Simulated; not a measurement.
# C2H3AlBF: a spread of methods and bases

Aim: run C2H3AlBF under a spread of inputs, and see what each costs and gives.

Program: an electronic-structure code, Gaussian basis. Level of theory: the settings change from run to run. These are calculated values, not measurements.

### 1 The relaxed structure

The geometry comes from an earlier relaxation with PBE0-D4 in a triple-zeta def2 set; it is a stationary point, not always the lowest conformer.

SMILES `F[C]1=C[BH][AlH]1`, 8 atoms, charge 0, spin multiplicity 1.

Atoms are counted from 1 here; the program's logs count them from 0.

Bond lengths: F1–C2 1.326 Å, C2–C3 1.370 Å, C2–Al5 1.976 Å, C3–B4 1.532 Å, C3–H6 1.092 Å, B4–Al5 2.090 Å, B4–H7 1.192 Å, Al5–H8 1.588 Å. Angles: F1–C2–C3 121.4°, F1–C2–Al5 143.3°, C3–C2–Al5 95.3°, C2–C3–B4 108.0°, C2–C3–H6 122.2°, B4–C3–H6 129.8°, C3–B4–Al5 86.1°, C3–B4–H7 126.2°, Al5–B4–H7 147.7°, C2–Al5–B4 70.6°, C2–Al5–H8 132.0°, B4–Al5–H8 157.4°.

### 2 HSE06/cc-pVTZ-DK

Options: D3(BJ) with three-body dispersion, high accuracy.

The input, in.yaml:

```yaml
crystal:
  periodic: [false, false, false]
  atoms:
    - {symbol: F, position_ang: [-0.445659, -0.930998, 2.124362]}
    - {symbol: C, position_ang: [-0.296838, -0.464336, 0.892319]}
    - {symbol: C, position_ang: [0.794688, 0.285536, 0.539653]}
    - {symbol: B, position_ang: [0.657388, 0.656638, -0.940189]}
    - {symbol: Al, position_ang: [-1.139728, -0.409804, -0.893938]}
    - {symbol: H, position_ang: [1.585506, 0.532626, 1.251265]}
    - {symbol: H, position_ang: [1.429160, 1.302137, -1.578744]}
    - {symbol: H, position_ang: [-2.492317, -1.028999, -1.450629]}
basis:
  gaussian: {orbitals: cc-pVTZ-DK}
hamiltonian: {xc: {name: HSE06}, dispersion: d3bjatm}
accuracy: high
output: {forces: true}
```

Started as:

```sh
> dft run in.yaml --threads 2 --pin off --events-out ev --progress --plain --max-ram 4352MiB
```

Standard output (excerpt; [...] marks lines left out):

```text
Functional definition: HSE06
  name "HSE06"
  cite "Heyd, Scuseria & Ernzerhof, J. Chem. Phys. 118, 8207 (2003) doi:10.1063/1.1564060"
  cite "Krukau, Vydrov, Izmaylov & Scuseria, J. Chem. Phys. 125, 224106 (2006) doi:10.1063/1.2404663"
  cite "Heyd & Scuseria, J. Chem. Phys. 120, 7274 (2004) doi:10.1063/1.1668634"
  cite "Ernzerhof & Perdew, J. Chem. Phys. 109, 3313 (1998) doi:10.1063/1.476928"
  cite "Perdew, Burke & Ernzerhof, Phys. Rev. Lett. 77, 3865 (1996) doi:10.1103/PhysRevLett.77.3865"
  parent pbe
[...]
  # The whole range is PBE's own exchange, as in plane waves. The composition of these papers is wPBEh.
[...]
3383 factors; integrals over basis functions are off by at most 3.5e-9 eV
114 factors; integrals over basis functions are off by at most 1.0e-9 eV
[...]
mean field -12118.58449317 eV, -445.3497658523 hartree, gradient 1.6e-8 eV, S^2 0.000000; 0 other end points of the search recorded, 0 dependent functions left out
[...]
reference -12118.58449709 eV, -445.3497659964 hartree; 21, 21 occupied and 175, 175 virtual orbitals, 3383 factors
Total energy: -12118.69244060 eV, -445.3537328472 hartree
Relativity: scalar
Atom 0 at    -0.445659    -0.930998     2.124362 Å, force     0.000828     0.006424    -0.018048 eV/Å
Atom 1 at    -0.296838    -0.464336     0.892319 Å, force     0.007640    -0.023826     0.090315 eV/Å
Atom 2 at     0.794688     0.285536     0.539653 Å, force     0.047831     0.029679    -0.000354 eV/Å
Atom 3 at     0.657388     0.656638    -0.940189 Å, force     0.048220     0.024286     0.006903 eV/Å
Atom 4 at    -1.139728    -0.409804    -0.893938 Å, force    -0.050300    -0.006502    -0.074344 eV/Å
Atom 5 at     1.585506     0.532626     1.251265 Å, force    -0.016426    -0.007992    -0.007956 eV/Å
Atom 6 at     1.429160     1.302137    -1.578744 Å, force    -0.019307    -0.011923     0.005568 eV/Å
Atom 7 at    -2.492317    -1.028999    -1.450629 Å, force    -0.018486    -0.010146    -0.002085 eV/Å
Dipole moment:    -0.038603    -0.005138    -0.056073 e Å
```

Run time: 22 s. Hardware: 2 threads of Arm Neoverse V1, shared host; peak memory 1.1 GiB.

Largest force 0.094 eV/Å, dipole 0.33 D.

### 3 BLYP/def2-TZVPP

Options: charge +1, multiplicity 2, D3(BJ) dispersion.

in.yaml, as its differences from that of step 2:

```diff
@@ -12,5 +12,6 @@
 basis:
-  gaussian: {orbitals: cc-pVTZ-DK}
-hamiltonian: {xc: {name: HSE06}, dispersion: d3bjatm}
-accuracy: high
+  gaussian: {orbitals: def2-TZVPP}
+total_charge: 1
+magnetization: {spin_polarized: true, initial_magnetization: 1}
+hamiltonian: {xc: {name: BLYP}, dispersion: d3bj}
 output: {forces: true}
```

Launched as before.

Standard output (excerpt; [...] marks lines left out):

```text
Functional definition: BLYP
  name "BLYP"
  cite "Becke, Phys. Rev. A 38, 3098 (1988) doi:10.1103/PhysRevA.38.3098"
  cite "Lee, Yang & Parr, Phys. Rev. B 37, 785 (1988) doi:10.1103/PhysRevB.37.785"
[...]
1131 factors; their error is unknown
[...]
mean field -12103.09913718 eV, -444.7806895163 hartree, gradient 3.5e-5 eV, S^2 0.753513; 4 other end points of the search recorded, 0 dependent functions left out
[...]
reference -12103.09948114 eV, -444.7807021563 hartree; 21, 20 occupied and 187, 188 virtual orbitals, 1131 factors
Total energy: -12103.43996573 eV, -444.7932147344 hartree
Atom 0 at    -0.445659    -0.930998     2.124362 Å, force    -0.161059     0.056203    -0.486513 eV/Å
Atom 1 at    -0.296838    -0.464336     0.892319 Å, force    -0.283550    -0.291571     0.393606 eV/Å
Atom 2 at     0.794688     0.285536     0.539653 Å, force    -0.459842    -0.120809    -0.479198 eV/Å
Atom 3 at     0.657388     0.656638    -0.940189 Å, force     2.937210     1.375977     1.123992 eV/Å
Atom 4 at    -1.139728    -0.409804    -0.893938 Å, force    -2.031791    -1.405447     0.707457 eV/Å
Atom 5 at     1.585506     0.532626     1.251265 Å, force     0.376771     0.289481    -0.222226 eV/Å
Atom 6 at     1.429160     1.302137    -1.578744 Å, force    -0.605931    -0.153687    -0.656839 eV/Å
Atom 7 at    -2.492317    -1.028999    -1.450629 Å, force     0.228192     0.249853    -0.380280 eV/Å
Dipole moment:    -0.025325     0.235447    -0.814859 e Å
```

Wall time 8 s (2 threads of Arm Neoverse V1, shared host); peak memory 0.31 GiB.

Largest force 3.433 eV/Å, ⟨S²⟩ 0.754.

### 4 wPBEh/def2-TZVPD

Options: a grid of angular degree 47.

in.yaml, as its differences from that of step 3:

```diff
@@ -12,6 +12,3 @@
 basis:
-  gaussian: {orbitals: def2-TZVPP}
-total_charge: 1
-magnetization: {spin_polarized: true, initial_magnetization: 1}
-hamiltonian: {xc: {name: BLYP}, dispersion: d3bj}
-output: {forces: true}
+  gaussian: {orbitals: def2-TZVPD, final_grid: {core_spheres: 20, valence_spheres: 16, degree: 47}}
+hamiltonian: {xc: {name: wPBEh}}
```

Launched as before.

Standard output (excerpt; [...] marks lines left out):

```text
Functional definition: wPBEh
  name "wPBEh"
  cite "Heyd, Scuseria & Ernzerhof, J. Chem. Phys. 118, 8207 (2003) doi:10.1063/1.1564060"
  cite "Krukau, Vydrov, Izmaylov & Scuseria, J. Chem. Phys. 125, 224106 (2006) doi:10.1063/1.2404663"
  cite "Heyd & Scuseria, J. Chem. Phys. 120, 7274 (2004) doi:10.1063/1.1668634"
  cite "Ernzerhof & Perdew, J. Chem. Phys. 109, 3313 (1998) doi:10.1063/1.476928"
  cite "Perdew, Burke & Ernzerhof, Phys. Rev. Lett. 77, 3865 (1996) doi:10.1103/PhysRevLett.77.3865"
  parent pbe
[...]
1157 factors; their error is unknown
143 factors; integrals over basis functions are off by at most 9.4e-7 eV
[...]
mean field -12104.81295370 eV, -444.8436711116 hartree, gradient 3.4e-5 eV, S^2 0.000000; 0 other end points of the search recorded, 0 dependent functions left out
reference -12104.81301040 eV, -444.8436731952 hartree; 21, 21 occupied and 200, 200 virtual orbitals, 1157 factors
Total energy: -12104.81301040 eV, -444.8436731952 hartree
```

It took 8 s on 2 threads of Arm Neoverse V1, shared host; peak memory 0.44 GiB.

### 5 BLYP/x2c-TZVPPall

Set apart from the defaults: D3(BJ) dispersion.

in.yaml, as its differences from that of step 4:

```diff
@@ -12,3 +12,3 @@
 basis:
-  gaussian: {orbitals: def2-TZVPD, final_grid: {core_spheres: 20, valence_spheres: 16, degree: 47}}
-hamiltonian: {xc: {name: wPBEh}}
+  gaussian: {orbitals: x2c-TZVPPall}
+hamiltonian: {xc: {name: BLYP}, dispersion: d3bj}
```

The command is unchanged.

Standard output:

```text
Functional definition: BLYP
  name "BLYP"
  cite "Becke, Phys. Rev. A 38, 3098 (1988) doi:10.1103/PhysRevA.38.3098"
  cite "Lee, Yang & Parr, Phys. Rev. B 37, 785 (1988) doi:10.1103/PhysRevB.37.785"
  parameter beta = 0.0042
  parameter a = 0.04918
  parameter b = 0.132
  parameter c = 0.2533
  parameter d = 0.349
  exchange = b88_x(beta = beta)
  correlation = lyp_c(a = a, b = b, c = c, d = d)
1130 factors; their error is unknown
mean field evaluation 1: about -12114.5567 eV, gradient 7.0e1 eV
mean field evaluation 2: about -12048.0837 eV, gradient 1.5e2 eV
mean field evaluation 4: about -12126.7557 eV, gradient 1.5e1 eV
mean field evaluation 8: about -12127.3997 eV, gradient 1.7e-1 eV
mean field evaluation 16: about -12127.3824 eV, gradient 3.9e-4 eV
mean field -12127.38236222 eV, -445.6730815767 hartree, gradient 4.1e-5 eV, S^2 0.000000; 0 other end points of the search recorded, 0 dependent functions left out
reference -12127.38272309 eV, -445.6730948382 hartree; 21, 21 occupied and 187, 187 virtual orbitals, 1130 factors
Total energy: -12127.72320768 eV, -445.6856074162 hartree
Relativity: scalar
```

Wall time 2.8 s (2 threads of Arm Neoverse V1, shared host).

### 6 rPW86-PBE/6-31G*

Set apart from the defaults: D3(BJ) with three-body dispersion.

in.yaml, as its differences from that of step 5:

```diff
@@ -12,3 +12,3 @@
 basis:
-  gaussian: {orbitals: x2c-TZVPPall}
-hamiltonian: {xc: {name: BLYP}, dispersion: d3bj}
+  gaussian: {orbitals: "6-31G*"}
+hamiltonian: {xc: {name: rPW86-PBE}, dispersion: d3bjatm}
```

The command is unchanged.

Standard output:

```text
Functional definition: rPW86-PBE
  name "rPW86-PBE"
  cite "Murray, Lee & Langreth, J. Chem. Theory Comput. 5, 2754 (2009) doi:10.1021/ct900365q"
  cite "Perdew, Burke & Ernzerhof, Phys. Rev. Lett. 77, 3865 (1996) doi:10.1103/PhysRevLett.77.3865"
  parent pbe
  exchange = rpw86_x
  correlation = pbe_c
927 factors; their error is unknown
mean field evaluation 1: about -12121.2112 eV, gradient 5.1e1 eV
mean field evaluation 2: about -12094.0008 eV, gradient 9.9e1 eV
mean field evaluation 4: about -12128.3983 eV, gradient 8.1e0 eV
mean field evaluation 8: about -12128.5224 eV, gradient 9.4e-2 eV
mean field evaluation 16: about -12128.4577 eV, gradient 2.4e-5 eV
mean field -12128.45769521 eV, -445.7125993351 hartree, gradient 2.4e-5 eV, S^2 0.000000; 0 other end points of the search recorded, 0 dependent functions left out
reference -12128.45779983 eV, -445.7126031796 hartree; 21, 21 occupied and 64, 64 virtual orbitals, 927 factors
Total energy: -12128.61068126 eV, -445.7182214687 hartree
```

It took 2.5 s on 2 threads of Arm Neoverse V1, shared host.

### 7 PBE0/def2-mTZVPP

This run has atoms shaken by 0.15 Å.

The input, in.yaml:

```yaml
crystal:
  periodic: [false, false, false]
  atoms:
    - {symbol: F, position_ang: [-0.598804, -1.043043, 2.148740]}
    - {symbol: C, position_ang: [-0.211506, -0.487511, 0.882370]}
    - {symbol: C, position_ang: [0.628708, 0.261465, 0.667144]}
    - {symbol: B, position_ang: [0.440215, 0.939742, -0.871555]}
    - {symbol: Al, position_ang: [-1.076298, -0.534430, -0.857621]}
    - {symbol: H, position_ang: [1.749122, 0.298263, 1.172169]}
    - {symbol: H, position_ang: [1.355909, 1.289841, -1.494923]}
    - {symbol: H, position_ang: [-2.776583, -1.172136, -1.390260]}
basis:
  gaussian: {orbitals: def2-mTZVPP}
hamiltonian: {xc: {name: PBE0}}
```

Launched as before.

Standard output:

```text
Functional definition: PBE0
  name "PBE0"
  cite "Adamo & Barone, J. Chem. Phys. 110, 6158 (1999) doi:10.1063/1.478522"
  cite "Perdew, Burke & Ernzerhof, Phys. Rev. Lett. 77, 3865 (1996) doi:10.1103/PhysRevLett.77.3865"
  parent pbe
  parameter a = 0.25
  parameter kappa = 0.804
  parameter beta = 0.06672455060314922
  exchange = (1 - a)*pbe_x(kappa = kappa, mu = beta*pi^2/3) + a*exact_x
  correlation = pbe_c(beta = beta)
1130 factors; their error is unknown
mean field evaluation 1: about -12091.3299 eV, gradient 5.9e1 eV
mean field evaluation 2: about -12072.3510 eV, gradient 9.5e1 eV
mean field evaluation 4: about -12099.7049 eV, gradient 7.4e0 eV
mean field evaluation 8: about -12099.8306 eV, gradient 1.2e-1 eV
mean field evaluation 16: about -12099.8915 eV, gradient 2.1e-4 eV
mean field -12099.89147212 eV, -444.6628099993 hartree, gradient 5.5e-5 eV, S^2 0.000000; 0 other end points of the search recorded, 0 dependent functions left out
reference -12099.89150628 eV, -444.6628112546 hartree; 21, 21 occupied and 97, 97 virtual orbitals, 1130 factors
Total energy: -12099.89150628 eV, -444.6628112546 hartree
```

Run time: 1.6 s. Hardware: 2 threads of Arm Neoverse V1, shared host.

### 8 wB97M-V/STO-3G

The input, in.yaml:

```yaml
crystal:
  periodic: [false, false, false]
  atoms:
    - {symbol: F, position_ang: [-0.445659, -0.930998, 2.124362]}
    - {symbol: C, position_ang: [-0.296838, -0.464336, 0.892319]}
    - {symbol: C, position_ang: [0.794688, 0.285536, 0.539653]}
    - {symbol: B, position_ang: [0.657388, 0.656638, -0.940189]}
    - {symbol: Al, position_ang: [-1.139728, -0.409804, -0.893938]}
    - {symbol: H, position_ang: [1.585506, 0.532626, 1.251265]}
    - {symbol: H, position_ang: [1.429160, 1.302137, -1.578744]}
    - {symbol: H, position_ang: [-2.492317, -1.028999, -1.450629]}
basis:
  gaussian: {orbitals: STO-3G}
hamiltonian: {xc: {name: wB97M-V}}
output: {forces: true}
```

Same command.

Standard output (excerpt; [...] marks lines left out):

```text
Functional definition: wB97M-V
  name "wB97M-V"
  cite "Mardirossian & Head-Gordon, J. Chem. Phys. 144, 214110 (2016) doi:10.1063/1.4952647"
  cite "Becke, J. Chem. Phys. 107, 8554 (1997) doi:10.1063/1.475007"
  cite "Vydrov & Van Voorhis, J. Chem. Phys. 133, 244103 (2010) doi:10.1063/1.3521275"
  # Of w^i u^j: cxij and so on, Table III.
[...]
  gx(w, u) = 1 - cx + cx01*u + cx10*w
  gss(w, u) = css00 + css04*u^4 + css10*w + css20*w^2 + css43*w^4*u^3
  gos(w, u) = cos00 + cos10*w + (cos20 + cos21*u)*w^2 + (cos60 + cos61*u)*w^6
[...]
      + integral(e_c_pw_mod_opposite_spin*gos(b97_w_opposite, b97_u_opposite)) + vv10(b, c)
414 factors; integrals over basis functions are off by at most 1.3e-4 eV
153 factors; integrals over basis functions are off by at most 1.7e-6 eV
[...]
mean field -11958.34720734 eV, -439.4611542108 hartree, gradient 5.1e-5 eV, S^2 0.000000; 0 other end points of the search recorded, 0 dependent functions left out
[...]
reference -11958.34723245 eV, -439.4611551335 hartree; 21, 21 occupied and 11, 11 virtual orbitals, 414 factors
Total energy: -11958.34723245 eV, -439.4611551335 hartree
Atom 0 at    -0.445659    -0.930998     2.124362 Å, force    -0.358851    -0.692937     1.568328 eV/Å
Atom 1 at    -0.296838    -0.464336     0.892319 Å, force    -1.332967    -0.172654    -1.981054 eV/Å
Atom 2 at     0.794688     0.285536     0.539653 Å, force     1.016043     0.998929    -1.306749 eV/Å
Atom 3 at     0.657388     0.656638    -0.940189 Å, force    -1.080691    -0.778521     0.472661 eV/Å
Atom 4 at    -1.139728    -0.409804    -0.893938 Å, force     0.615436     0.307297     0.174267 eV/Å
Atom 5 at     1.585506     0.532626     1.251265 Å, force     0.186408     0.059115     0.158097 eV/Å
Atom 6 at     1.429160     1.302137    -1.578744 Å, force    -0.533440    -0.391695     0.266440 eV/Å
Atom 7 at    -2.492317    -1.028999    -1.450629 Å, force     1.488064     0.670466     0.648010 eV/Å
Dipole moment:    -0.351596    -0.176585    -0.096418 e Å
```

Run time: 3.5 s. Hardware: 2 threads of Arm Neoverse V1, shared host.

Largest force 2.394 eV/Å, dipole 1.95 D.

### 9 r2SCAN50/ANO-RCC-VTZP

Set apart from the defaults: D3(BJ) with three-body dispersion.

in.yaml, as its differences from that of step 8:

```diff
@@ -12,4 +12,3 @@
 basis:
-  gaussian: {orbitals: STO-3G}
-hamiltonian: {xc: {name: wB97M-V}}
-output: {forces: true}
+  gaussian: {orbitals: ANO-RCC-VTZP}
+hamiltonian: {xc: {name: r2SCAN50}, dispersion: d3bjatm}
```

Same command.

Standard output (excerpt; [...] marks lines left out):

```text
Functional definition: r2SCAN50
  name "r2SCAN50"
  cite "Bursch, Neugebauer, Ehlert & Grimme, J. Chem. Phys. 156, 134105 (2022) doi:10.1063/5.0086040"
  cite "Furness, Kaplan, Ning, Perdew & Sun, J. Phys. Chem. Lett. 11, 8208 (2020) doi:10.1021/acs.jpclett.0c02405"
  cite "Furness, Kaplan, Ning, Perdew & Sun, J. Phys. Chem. Lett. 11, 9248 (2020) doi:10.1021/acs.jpclett.0c03077"
  parent r2scan
[...]
1657 factors; their error is unknown
[...]
mean field -12123.60203420 eV, -445.5341570841 hartree, gradient 1.2e-5 eV, S^2 0.000000; 0 other end points of the search recorded, 0 dependent functions left out
reference -12123.60204650 eV, -445.5341575363 hartree; 21, 21 occupied and 175, 175 virtual orbitals, 1657 factors
Total energy: -12123.65694565 eV, -445.5361750428 hartree
Relativity: scalar
```

Wall time 10 s (2 threads of Arm Neoverse V1, shared host); peak memory 0.44 GiB.

### 10 The runs in one table

| level | charge | multiplicity | geometry | functions | energy (eV) | time |
| --- | --- | --- | --- | --- | --- | --- |
| HSE06/cc-pVTZ-DK | 0 | 1 | relaxed | 196 | -12118.692 | 22 s |
| BLYP/def2-TZVPP | 1 | 2 | relaxed | 208 | -12103.440 | 8 s |
| wPBEh/def2-TZVPD | 0 | 1 | relaxed | 221 | -12104.813 | 8 s |
| BLYP/x2c-TZVPPall | 0 | 1 | relaxed | 208 | -12127.723 | 2.8 s |
| rPW86-PBE/6-31G* | 0 | 1 | relaxed | 85 | -12128.611 | 2.5 s |
| PBE0/def2-mTZVPP | 0 | 1 | shaken | 118 | -12099.892 | 1.6 s |
| wB97M-V/STO-3G | 0 | 1 | relaxed | 32 | -11958.347 | 3.5 s |
| r2SCAN50/ANO-RCC-VTZP | 0 | 1 | relaxed | 196 | -12123.657 | 10 s |

### 11 Results

| quantity | value |
| --- | --- |
| runs | 8 |
| quickest | PBE0/def2-mTZVPP, 1.6 s |
| slowest | HSE06/cc-pVTZ-DK, 22 s |
| spread of total energies, same state and geometry | 170.3 eV |
| dipole, same state and geometry | 0.33 to 1.95 D |

In words: Run time spans a factor of 14, from PBE0/def2-mTZVPP to HSE06/cc-pVTZ-DK. The jobs differ in tasks and options as well as level. Total energies at one charge and spin differ by 170 eV between levels, so only differences within one level mean anything. Some of these runs are scalar-relativistic and others not, which shifts the totals of all-electron atoms past neon by eV; core potentials, where a basis has them, take the core out of the total altogether. At the PBE0-D4/def2-TZVP geometry and in the same state, runs without warnings or point charges leave forces up to 2.39 eV/Å (wB97M-V/STO-3G).
